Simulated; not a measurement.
# Al₂InN₃: a line through an energy map, part 2 of 2

How does the energy of Al₂InN₃ (Cmc2_1, No. 36; 12 atoms in the cell) vary with stretch along b over the lengths across it, at volume per atom = 10.66 Å³?

DFT LDA, scalar-relativistic, plane waves, PAW.

**7. The run at (10.66 Å³, 1.055)**

input.yaml

```yaml
crystal:
  lattice:
    - [4.6206094681, -2.8032847209, 0.0]
    - [4.6206094681, 2.8032847209, 0.0]
    - [0.0, 0.0, 4.9360436162]
  atoms:
    - { symbol: Al, position: [0.0079415211, 0.3349865408, 0.9916859604] }
    - { symbol: Al, position: [0.6650134592, 0.9920584789, 0.9916859604] }
    - { symbol: Al, position: [0.9920584789, 0.6650134592, 0.4916859604] }
    - { symbol: Al, position: [0.3349865408, 0.0079415211, 0.4916859604] }
    - { symbol: In, position: [0.3221999761, 0.6778000239, 0.9874513034] }
    - { symbol: In, position: [0.6778000239, 0.3221999761, 0.4874513034] }
    - { symbol: "N", position: [0.0350941391, 0.333373531, 0.3562094523] }
    - { symbol: "N", position: [0.666626469, 0.9649058609, 0.3562094523] }
    - { symbol: "N", position: [0.9649058609, 0.666626469, 0.8562094523] }
    - { symbol: "N", position: [0.333373531, 0.0350941391, 0.8562094523] }
    - { symbol: "N", position: [0.3002606421, 0.6997393579, 0.4047578412] }
    - { symbol: "N", position: [0.6997393579, 0.3002606421, 0.9047578412] }
basis:
  ecutwfc: 520.0
kpoints:
  mp_grid: { grid: [6, 6, 6] }
hamiltonian:
  xc: lda
  pseudopotentials: { kind: paw, paw: { folder: soft_1 } }
scf:
  occupations: { method: gaussian, width: 0.05 }
output:
  forces: true
  stress: true
  eigenvalues: true
```

Launch:

```bash
$ dft run input.yaml --threads 4 --pin off --max-ram 8192MiB --backend cpu --events-out ev --progress --plain --runs-dir out
```

Log (excerpt; [...] marks lines left out):

```text
Warning: <dir> the record states the generating functional pbe (its physics header spells it `PBE`), which answers neither for hamiltonian.xc's functional nor for the lda family's — results may be inconsistent (PPs are generated against a specific XC)
[...]
Warning: RAYON_NUM_THREADS=4 ignored (pool sized by the plan → 4); use --threads N
[...]
Pseudopotentials: kind: paw
Pseudopotential: Al, paw, valence charge 3, recommended cutoff 420 eV (normal), <dir>
Pseudopotential: In, paw, valence charge 13, recommended cutoff 420 eV (normal), <dir>
Pseudopotential: N, paw, valence charge 5, recommended cutoff 420 eV (normal), <dir>
Functional definition: SPW92
[...]
Crystal: 12 atoms, lattice volume = 127.872 Å³
Basis set: ecut = 520 eV, 3417 PW (Γ)
Bands: 46, of which v1, the nominal top of the filled ones, is band 34 counted from 1 (33 counted from 0)
Symmetry: 4 space group operations
Space group: Cmc21 (ITA 36), of the structure as read, at distance tolerance 5.0e-5 Å
k-points: 52 of 216 (time reversal used)
[...]
SCF iter   8: F=-15220.699071 eV  HF=-15220.699071 eV  |F-HF|=4.99e-9  |Δ(HF+E_count)|=   1.78e-8  Δρ=2.83e-6  dr2=9.07e-9  ethr=1.47e-10  ⟨swp⟩=12.5  Hψ=10850  notcnv=0
[...]
SCF converged after 8 iterations
Free energy (F): -15220.699071 eV
[...]
E sigma→0 (E₀):  -15220.699071 eV
Fermi energy:    10.820773 eV
[...]
--- Forces (eV/Å), atoms counted from 1 ---
  atom   1  Al     0.14730020    -0.54387625    -0.50552660
  atom   2  Al    -0.14730020    -0.54387625    -0.50552660
  atom   3  Al    -0.14730020     0.54387625    -0.50552660
  atom   4  Al     0.14730020     0.54387625    -0.50552660
  atom   5  In    -0.00000000    -0.72393393    -0.42477652
  atom   6  In    -0.00000000     0.72393393    -0.42477652
  atom   7  N      0.17514212    -0.70597246     0.51196897
  atom   8  N     -0.17514212    -0.70597246     0.51196897
[...]
--- Stress (GPa, compression-positive) ---
       25.225571      -0.000000       0.000000
       -0.000000       5.754965      -0.000000
        0.000000      -0.000000      26.787145
  P = ⅓ Tr σ = 19.2559 GPa (192.559 kbar)
--- Band table (eV; the first three rows and the last of 52) ---
[...]
```

It took 16 s on 4 threads of Arm Neoverse N1, shared host; peak memory 0.62 GiB.

That is 75 meV/atom from the zero.

**8. Point (10.66 Å³, 1.083)**

input.yaml, as its differences from that of step 7:

```diff
@@ -2,5 +2,5 @@
   lattice:
-    - [4.6206094681, -2.8032847209, 0.0]
-    - [4.6206094681, 2.8032847209, 0.0]
-    - [0.0, 0.0, 4.9360436162]
+    - [4.5795913098, -2.8537261319, 0.0]
+    - [4.5795913098, 2.8537261319, 0.0]
+    - [0.0, 0.0, 4.8922252801]
   atoms:
```

Launch:

```bash
$ dft run input.yaml --threads 4 --pin off --max-ram 8192MiB --backend cpu --events-out ev --progress --plain --runs-dir out
```

Log (excerpt; [...] marks lines left out):

```text
Warning: <dir> the record states the generating functional pbe (its physics header spells it `PBE`), which answers neither for hamiltonian.xc's functional nor for the lda family's — results may be inconsistent (PPs are generated against a specific XC)
[...]
Warning: RAYON_NUM_THREADS=4 ignored (pool sized by the plan → 4); use --threads N
[...]
[... 5 set-up lines as earlier in the session ...]
[...]
Crystal: 12 atoms, lattice volume = 127.872 Å³
Basis set: ecut = 520 eV, 3433 PW (Γ)
Bands: 46, of which v1, the nominal top of the filled ones, is band 34 counted from 1 (33 counted from 0)
[... 2 set-up lines as earlier in the session ...]
k-points: 52 of 216 (time reversal used)
[...]
SCF iter   8: F=-15220.342372 eV  HF=-15220.342372 eV  |F-HF|=3.84e-9  |Δ(HF+E_count)|=   2.50e-8  Δρ=2.71e-6  dr2=8.01e-9  ethr=1.47e-10  ⟨swp⟩=12.7  Hψ=10929  notcnv=0
[...]
SCF converged after 8 iterations
Free energy (F): -15220.342372 eV
[...]
E sigma→0 (E₀):  -15220.342372 eV
Fermi energy:    10.822651 eV
[...]
--- Forces (eV/Å), atoms counted from 1 ---
  atom   1  Al     0.20323013    -0.75555662    -0.77108392
  atom   2  Al    -0.20323013    -0.75555662    -0.77108392
  atom   3  Al    -0.20323013     0.75555662    -0.77108392
  atom   4  Al     0.20323013     0.75555662    -0.77108392
  atom   5  In    -0.00000000    -1.02655192    -0.62869042
  atom   6  In    -0.00000000     1.02655192    -0.62869042
  atom   7  N      0.23980013    -0.98489869     0.79955726
  atom   8  N     -0.23980013    -0.98489869     0.79955726
[...]
--- Stress (GPa, compression-positive) ---
       28.495022      -0.000000       0.000000
       -0.000000       0.078646      -0.000000
        0.000000      -0.000000      31.249244
  P = ⅓ Tr σ = 19.9410 GPa (199.410 kbar)
--- Band table (eV; the first three rows and the last of 52) ---
[...]
```

Run time: 16 s. Hardware: 4 threads of Arm Neoverse N1, shared host; peak memory 0.62 GiB.

On the map this point reads 104 meV/atom.

**9. The line in numbers**

This closing draws on all 2 parts.

```
stretch along b over the lengths across it, relative to the relaxed cell  step  energy (meV/atom)  slope (meV/atom per unit)  pressure (GPa)  band gap on the k-mesh (eV)  largest force on an atom (eV/Å)
                                                                   0.923     3                109                      −1612           20.22                         2.73                             1.77
                                                                   0.948     –                 76                      −1032           19.40                         2.83                             1.12
                                                                   0.974     4                 57                       −498           18.91                         2.92                             0.54
                                                                   1.000     5                 50                         −6           18.73                         2.94                             0.12
                                                                   1.027     –                 57                        444           18.85                         2.91                             0.47
                                                                   1.055     7                 75                        851           19.26                         2.86                             0.89
                                                                   1.083     8                104                       1219           19.94                         2.80                             1.29
```

Energies count from the relaxed crystal. Rows without a step come from runs not printed here or follow by symmetry. Slopes come from the forces (and the stress, where the cell changes), not from differences of energies.

| run | outcome |
| --- | --- |
| step 6, run with mixing.algorithm anderson, mixing.beta 0.5, mixing.ndim 16, dr2_threshold 1.0e-11, ecutwfc left out (against step 5) | +1.8 meV/atom |

**Reading.** Along the line the energy is lowest at 1.000, 50 meV/atom from the zero. Energies and slopes round the minimum, fitted together, put the minimum at 1.0004, with a curvature of about 18000 meV/atom per (unit)². The highest point computed, at 0.923, lies 59 meV/atom above the lowest. This is one cut through a surface in two coordinates; the map's lowest point lies off it. A rigid map gives upper bounds: relaxing the other coordinates can only lower a point.

These are semilocal Kohn-Sham gaps, which aren't the measured quantity. Such gaps usually fall short of the measured ones.
